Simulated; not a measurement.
# BaYbO2: a single-point run

The task is a single-point run on BaYbO2. The structure is shown as the input types it.

Method: DFT PBEsol+U, scalar-relativistic, plane waves, PAW; settings changed (as first typed).

11 further runs of the same task are left out: 1 that didn't finish, 10 set aside as unsound or not needed. Runs told in other sessions of the task aren't counted.

## Step 1: Starting point

Symmetry: R-3m, No. 166, trigonal system. Conventional cell: a = 3.606 Å, b = 3.606 Å, c = 18.057 Å, α = 90.00°, β = 90.00°, γ = 120.00°. Ba (site symmetry -3m) has 6 O at 2.69 Å in its first shell of neighbours. Yb (site symmetry -3m) has 6 O at 2.46 Å in its first shell of neighbours. O (site symmetry 3m) has 3 Yb at 2.46 Å and 3 Ba at 2.69 Å in its first shell of neighbours.

Structure file:

```cif
data_structure
_symmetry_space_group_name_H-M 'P 1'
_symmetry_Int_Tables_number 1
_cell_length_a 7.2127
_cell_length_b 7.3191
_cell_length_c 8.1593
_cell_angle_alpha 104.103
_cell_angle_beta 102.768
_cell_angle_gamma 90.000
_cell_volume 406.76
loop_
_atom_site_label
_atom_site_type_symbol
_atom_site_fract_x
_atom_site_fract_y
_atom_site_fract_z
_atom_site_occupancy
Ba1 Ba 0.50000 0.00000 0.00000 1
Ba2 Ba 0.00000 0.00000 0.00000 1
Ba3 Ba 0.83333 0.33333 0.33333 1
Ba4 Ba 0.33333 0.33333 0.33333 1
Ba5 Ba 0.66667 0.66667 0.66667 1
Ba6 Ba 0.16667 0.66667 0.66667 1
Yb1 Yb 0.66667 0.16667 0.66667 1
Yb2 Yb 0.16667 0.16667 0.66667 1
Yb3 Yb 0.00000 0.50000 0.00000 1
Yb4 Yb 0.50000 0.50000 0.00000 1
Yb5 Yb 0.83333 0.83333 0.33333 1
Yb6 Yb 0.33333 0.83333 0.33333 1
O1 O 0.57979 0.60103 0.31918 1
O2 O 0.07979 0.60103 0.31918 1
O3 O 0.91313 0.93436 0.65251 1
O4 O 0.41313 0.93436 0.65251 1
O5 O 0.74646 0.26770 0.98584 1
O6 O 0.24646 0.26770 0.98584 1
O7 O 0.75354 0.73230 0.01416 1
O8 O 0.25354 0.73230 0.01416 1
O9 O 0.08687 0.06564 0.34749 1
O10 O 0.58687 0.06564 0.34749 1
O11 O 0.92021 0.39897 0.68082 1
O12 O 0.42021 0.39897 0.68082 1
```

## Step 2: The run

File input.yaml:

```yaml
crystal:
  lattice:
    - [3.6063706393, -6.2464171781, -1.6e-09]
    - [3.6063706393, 2.0821390609, -6.0189511992]
    - [3.6063706393, 4.1642781172, 6.0189512008]
  atoms:
    - { symbol: Ba, position: [0.5, 0.0, 0.0] }
    - { symbol: Ba, position: [0.0, 0.0, 0.0] }
    - { symbol: Ba, position: [0.8333333333, 0.3333333333, 0.3333333333] }
    - { symbol: Ba, position: [0.3333333333, 0.3333333333, 0.3333333333] }
    - { symbol: Ba, position: [0.6666666667, 0.6666666667, 0.6666666667] }
    - { symbol: Ba, position: [0.1666666667, 0.6666666667, 0.6666666667] }
    - { symbol: Yb, position: [0.6666666667, 0.1666666667, 0.6666666667] }
    - { symbol: Yb, position: [0.1666666667, 0.1666666667, 0.6666666667] }
    - { symbol: Yb, position: [0.0, 0.5, 0.0] }
    - { symbol: Yb, position: [0.5, 0.5, 1.0] }
    - { symbol: Yb, position: [0.8333333333, 0.8333333333, 0.3333333333] }
    - { symbol: Yb, position: [0.3333333333, 0.8333333333, 0.3333333333] }
    - { symbol: O, position: [0.5797942164, 0.6010289182, 0.3191768655] }
    - { symbol: O, position: [0.0797942164, 0.6010289182, 0.3191768655] }
    - { symbol: O, position: [0.9131275497, 0.9343622515, 0.6525101988] }
    - { symbol: O, position: [0.4131275497, 0.9343622515, 0.6525101988] }
    - { symbol: O, position: [0.746460883, 0.2676955848, 0.9858435321] }
    - { symbol: O, position: [0.246460883, 0.2676955848, 0.9858435321] }
    - { symbol: O, position: [0.753539117, 0.7323044152, 0.0141564679] }
    - { symbol: O, position: [0.253539117, 0.7323044152, 0.0141564679] }
    - { symbol: O, position: [0.0868724503, 0.0656377485, 0.3474898012] }
    - { symbol: O, position: [0.5868724503, 0.0656377485, 0.3474898012] }
    - { symbol: O, position: [0.9202057836, 0.3989710818, 0.6808231345] }
    - { symbol: O, position: [0.4202057836, 0.3989710818, 0.6808231345] }
basis:
  ecutwfc: 420
  ecutrho_ratio: 0
kpoints:
  mp_grid: { grid: [4, 4, 4] }
hamiltonian:
  xc: pbesol
  hubbard: { sites: [{ species: Yb, l: f, u_eff: 6.0 }] }
scf:
  occupations: { method: gaussian, width: 0.05 }
  max_iter: 100
output:
  forces: true
  eigenvalues: true
  stress: true
```

Started as:

```sh
$ dft run input.yaml --threads 8 --pin off --max-ram 14336MiB --backend cpu --events-out ev --progress --plain --runs-dir out
```

Output:

```text
Error: invalid value for `basis.ecutrho_ratio`: must be in [1, 1024]; got 0
```

It took 0.15 s on 8 threads of Intel Xeon 6975P-C (Granite Rapids), shared host; peak memory 0.12 GiB.

## Step 3: What went wrong

Nothing was computed: the input was turned down at the start. It says: «invalid value for `basis.ecutrho_ratio`: must be in [1, 1024]; got 0»

The suspect setting: basis.ecutrho_ratio is 0. The number typed is not permitted for that setting.

The cure: delete basis.ecutrho_ratio (the default then holds).

## Step 4: The mended run

Other changes include scf.max_iter.

Edit input.yaml of step 2 so:

```diff
@@ -32,3 +32,2 @@
   ecutwfc: 420
-  ecutrho_ratio: 0
 kpoints:
@@ -40,6 +39,5 @@
   occupations: { method: gaussian, width: 0.05 }
-  max_iter: 100
 output:
   forces: true
+  stress: true
   eigenvalues: true
-  stress: true
```

Started as:

```sh
$ dft run input.yaml --threads 8 --pin off --max-ram 14336MiB --backend cpu --events-out ev --progress --plain --runs-dir out
```

The main lines of its log:

```text
[...]
Basis set: ecut = 420 eV, 7915 PW (Γ), exchange–correlation on 100×100×120 points (8 copies of the dense FFT grid, shifted against one another)
[...]
k-points: 36 of 64
[...]
SCF iter   1: F=—  HF=-124035.784754 eV  |F-HF|=—  |Δ(HF+E_count)|=         —  Δρ=3.51e-1  dr2=8.61e2  ethr=3.10e-3  ⟨swp⟩=15.3  Hψ=40884  notcnv=0  defer=72
preconditioner: auto → Kerker (q_TF=auto, 2.558 Å⁻¹)  [metal: Δε(μ)=0.001 eV  Ē_g=10.152 eV  σ=0.050 eV  W_gap=0.01  n_scr=104 (ndim 8)  ℏωp=29.2 eV  f_vac=0.000  D(μ)=195.66/eV (n_scr^D=5562)]
SCF iter   2: F=—  HF=-124229.661151 eV  |F-HF|=—  |Δ(HF+E_count)|=    1.94e2  Δρ=2.68e-1  dr2=1.94e2  ethr=3.10e-3  ⟨swp⟩=9.1  Hψ=25243  notcnv=0  defer=470
[...]
SCF iter  12: F=—  HF=-123996.704710 eV  |F-HF|=—  |Δ(HF+E_count)|=   5.31e-5  Δρ=1.94e-5  dr2=1.73e-6  ethr=2.47e-8  ⟨swp⟩=3.0  Hψ=11817  notcnv=0  defer=786
SCF iter  13: F=-123996.704710 eV  HF=-123996.704710 eV  |F-HF|=3.70e-8  |Δ(HF+E_count)|=   1.23e-7  Δρ=2.57e-6  dr2=3.35e-8  ethr=3.62e-11  ⟨swp⟩=19.9  Hψ=59334  notcnv=0
[...]
SCF converged after 13 iterations
Free energy (F): -123996.704710 eV
[...]
E sigma→0 (E₀):  -123996.704710 eV
Fermi energy:    12.695072 eV
[...]
  P = ⅓ Tr σ = -0.0043 GPa (-0.043 kbar)
[...]
```

It took 27 s on 8 threads of Intel Xeon 6975P-C (Granite Rapids), shared host; peak memory 4.7 GiB.

## Step 5: What came out

| quantity | value |
| --- | --- |
| first try | refused |
| cause | value out of range |
| second try | converged, 13 SCF cycles |
| energy (zero set by the potentials) | -123996.7047 eV |
| pressure | 0.00 GPa |
| gap on the mesh | 0.35 eV |
| largest force | 0.000 eV/Å |

**Reading.** The mended input goes through in 13 SCF cycles. The gap of the reference lacks spin-orbit coupling, though the cell holds Ba and Yb.
